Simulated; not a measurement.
# K3YF6: Ca on a K site

Aim: put Ca on a K site into a supercell of K3YF6, relax it, and see where its spin, its levels and any extra charge sit.

Computed with an electronic-structure code (DFT PBE, scalar-relativistic, plane waves, PAW, unless a step's input says otherwise).

**1. The structure to begin with**

It takes space group Fm-3m (No. 225, cubic). Conventional cell: a = 9.436 Å, b = 9.436 Å, c = 9.436 Å, α = 90.00°, β = 90.00°, γ = 90.00°. K (site symmetry -43m) is surrounded by 12 F at 3.34 Å. K (site symmetry m-3m) has 6 F at 2.54 Å as nearest neighbours. Y (site symmetry m-3m) is surrounded by 6 F at 2.18 Å. F (site symmetry 4mm) is surrounded by 1 Y at 2.18 Å and 1 K at 2.54 Å.

Coordinates:

```
K Y F
1.0
     9.43621    0.00000    0.00000
     0.00000    9.43621    0.00000
     0.00000    0.00000    9.43621
K Y F
12 4 24
Direct
  0.75000 0.75000 0.75000
  0.25000 0.25000 0.75000
  0.25000 0.75000 0.25000
  0.75000 0.25000 0.25000
  0.25000 0.25000 0.25000
  0.75000 0.75000 0.25000
  0.75000 0.25000 0.75000
  0.25000 0.75000 0.75000
  0.50000 0.50000 0.50000
  0.00000 0.00000 0.50000
  0.00000 0.50000 0.00000
  0.50000 0.00000 0.00000
  0.00000 0.00000 0.00000
  0.50000 0.50000 0.00000
  0.50000 0.00000 0.50000
  0.00000 0.50000 0.50000
  0.23117 0.50000 0.50000
  0.73117 0.00000 0.50000
  0.73117 0.50000 0.00000
  0.23117 0.00000 0.00000
  0.50000 0.50000 0.23117
  0.00000 0.00000 0.23117
  0.00000 0.50000 0.73117
  0.50000 0.00000 0.73117
  0.76883 0.50000 0.50000
  0.26883 0.00000 0.50000
  0.26883 0.50000 0.00000
  0.76883 0.00000 0.00000
  0.50000 0.23117 0.50000
  0.00000 0.73117 0.50000
  0.00000 0.23117 0.00000
  0.50000 0.73117 0.00000
  0.50000 0.76883 0.50000
  0.00000 0.26883 0.50000
  0.00000 0.76883 0.00000
  0.50000 0.26883 0.00000
  0.50000 0.50000 0.76883
  0.00000 0.00000 0.76883
  0.00000 0.50000 0.26883
  0.50000 0.00000 0.26883
```

The runs take a perfect supercell of 40 atoms; the defect goes to fractional position (0.750, 0.750, 0.750).

**2. The perfect supercell**

File input.yaml:

```yaml
crystal:
  lattice:
    - [9.43621, 0.0, 0.0]
    - [0.0, 9.43621, 0.0]
    - [0.0, 0.0, 9.43621]
  atoms:
    - { symbol: K, position: [0.75, 0.75, 0.75] }
    - { symbol: K, position: [0.25, 0.25, 0.75] }
    - { symbol: K, position: [0.25, 0.75, 0.25] }
    - { symbol: K, position: [0.75, 0.25, 0.25] }
    - { symbol: K, position: [0.25, 0.25, 0.25] }
    - { symbol: K, position: [0.75, 0.75, 0.25] }
    - { symbol: K, position: [0.75, 0.25, 0.75] }
    - { symbol: K, position: [0.25, 0.75, 0.75] }
    - { symbol: K, position: [0.5, 0.5, 0.5] }
    - { symbol: K, position: [0.0, 0.0, 0.5] }
    - { symbol: K, position: [0.0, 0.5, 0.0] }
    - { symbol: K, position: [0.5, 0.0, 0.0] }
    - { symbol: "Y", position: [0.0, 0.0, 0.0] }
    - { symbol: "Y", position: [0.5, 0.5, 0.0] }
    - { symbol: "Y", position: [0.5, 0.0, 0.5] }
    - { symbol: "Y", position: [0.0, 0.5, 0.5] }
    - { symbol: F, position: [0.231166, 0.5, 0.5] }
    - { symbol: F, position: [0.731166, 0.0, 0.5] }
    - { symbol: F, position: [0.731166, 0.5, 0.0] }
    - { symbol: F, position: [0.231166, 0.0, 0.0] }
    - { symbol: F, position: [0.5, 0.5, 0.231166] }
    - { symbol: F, position: [0.0, 0.0, 0.231166] }
    - { symbol: F, position: [0.0, 0.5, 0.731166] }
    - { symbol: F, position: [0.5, 0.0, 0.731166] }
    - { symbol: F, position: [0.768834, 0.5, 0.5] }
    - { symbol: F, position: [0.268834, 0.0, 0.5] }
    - { symbol: F, position: [0.268834, 0.5, 0.0] }
    - { symbol: F, position: [0.768834, 0.0, 0.0] }
    - { symbol: F, position: [0.5, 0.231166, 0.5] }
    - { symbol: F, position: [0.0, 0.731166, 0.5] }
    - { symbol: F, position: [0.0, 0.231166, 0.0] }
    - { symbol: F, position: [0.5, 0.731166, 0.0] }
    - { symbol: F, position: [0.5, 0.768834, 0.5] }
    - { symbol: F, position: [0.0, 0.268834, 0.5] }
    - { symbol: F, position: [0.0, 0.768834, 0.0] }
    - { symbol: F, position: [0.5, 0.268834, 0.0] }
    - { symbol: F, position: [0.5, 0.5, 0.768834] }
    - { symbol: F, position: [0.0, 0.0, 0.768834] }
    - { symbol: F, position: [0.0, 0.5, 0.268834] }
    - { symbol: F, position: [0.5, 0.0, 0.268834] }
basis:
  ecutwfc: 420
  fft_grid_basis: typed
kpoints:
  mp_grid: { grid: [1, 1, 1] }
hamiltonian:
  xc: pbe
scf:
  occupations: { method: gaussian, width: 0.05 }
output:
  forces: true
  stress: false
  eigenvalues: true
  bader: false
  write_density: true
  volumetric_format: npy
```

Command:

```bash
$ dft run input.yaml --threads 4 --pin off --max-ram 10240MiB --backend cpu --events-out ev --progress --plain --runs-dir out
```

The program printed, cut to the lines that bear on the results:

```text
Warning: RAYON_NUM_THREADS=4 ignored (pool sized by the plan → 4); use --threads N
[...]
Pseudopotentials: kind: paw
Pseudopotential: K, paw, valence charge 9, recommended cutoff 420 eV (normal), K.paw
Pseudopotential: Y, paw, valence charge 11, recommended cutoff 420 eV (normal), Y.paw
Pseudopotential: F, paw, valence charge 7, recommended cutoff 420 eV (normal), F.paw
Functional definition: PBE
[...]
Crystal: 40 atoms, lattice volume = 840.220 Å³
Basis set: ecut = 420 eV, 16375 PW (Γ), exchange–correlation on 128×128×128 points (8 copies of the dense FFT grid, shifted against one another)
Bands: 200, of which v1, the nominal top of the filled ones, is band 160 counted from 1 (159 counted from 0)
[...]
SCF iter   7: F=-53312.662695 eV  HF=-53312.662695 eV  |F-HF|=2.49e-8  |Δ(HF+E_count)|=   4.26e-9  Δρ=2.38e-6  dr2=3.55e-8  ethr=3.13e-11  ⟨swp⟩=10.0  Hψ=734  notcnv=0
[...]
SCF converged after 7 iterations
Free energy (F): -53312.662695 eV
[...]
E sigma→0 (E₀):  -53312.662695 eV
Fermi energy:    3.209521 eV
[...]
--- Forces (eV/Å), atoms counted from 1 ---
  atom   1  K      0.00000000    -0.00000000     0.00000000
  atom   2  K     -0.00000000     0.00000000     0.00000000
  atom   3  K     -0.00000000     0.00000000     0.00000000
  atom   4  K      0.00000000     0.00000000    -0.00000000
  atom   5  K      0.00000000    -0.00000000    -0.00000000
  atom   6  K      0.00000000     0.00000000    -0.00000000
  atom   7  K      0.00000000     0.00000000     0.00000000
  atom   8  K     -0.00000000    -0.00000000     0.00000000
[...]
--- Band table (eV) ---
[...]
```

It took 3.6 s on 4 threads of Arm Neoverse V1, shared host; peak memory 0.82 GiB.

(Continued in part 2 of 4.)
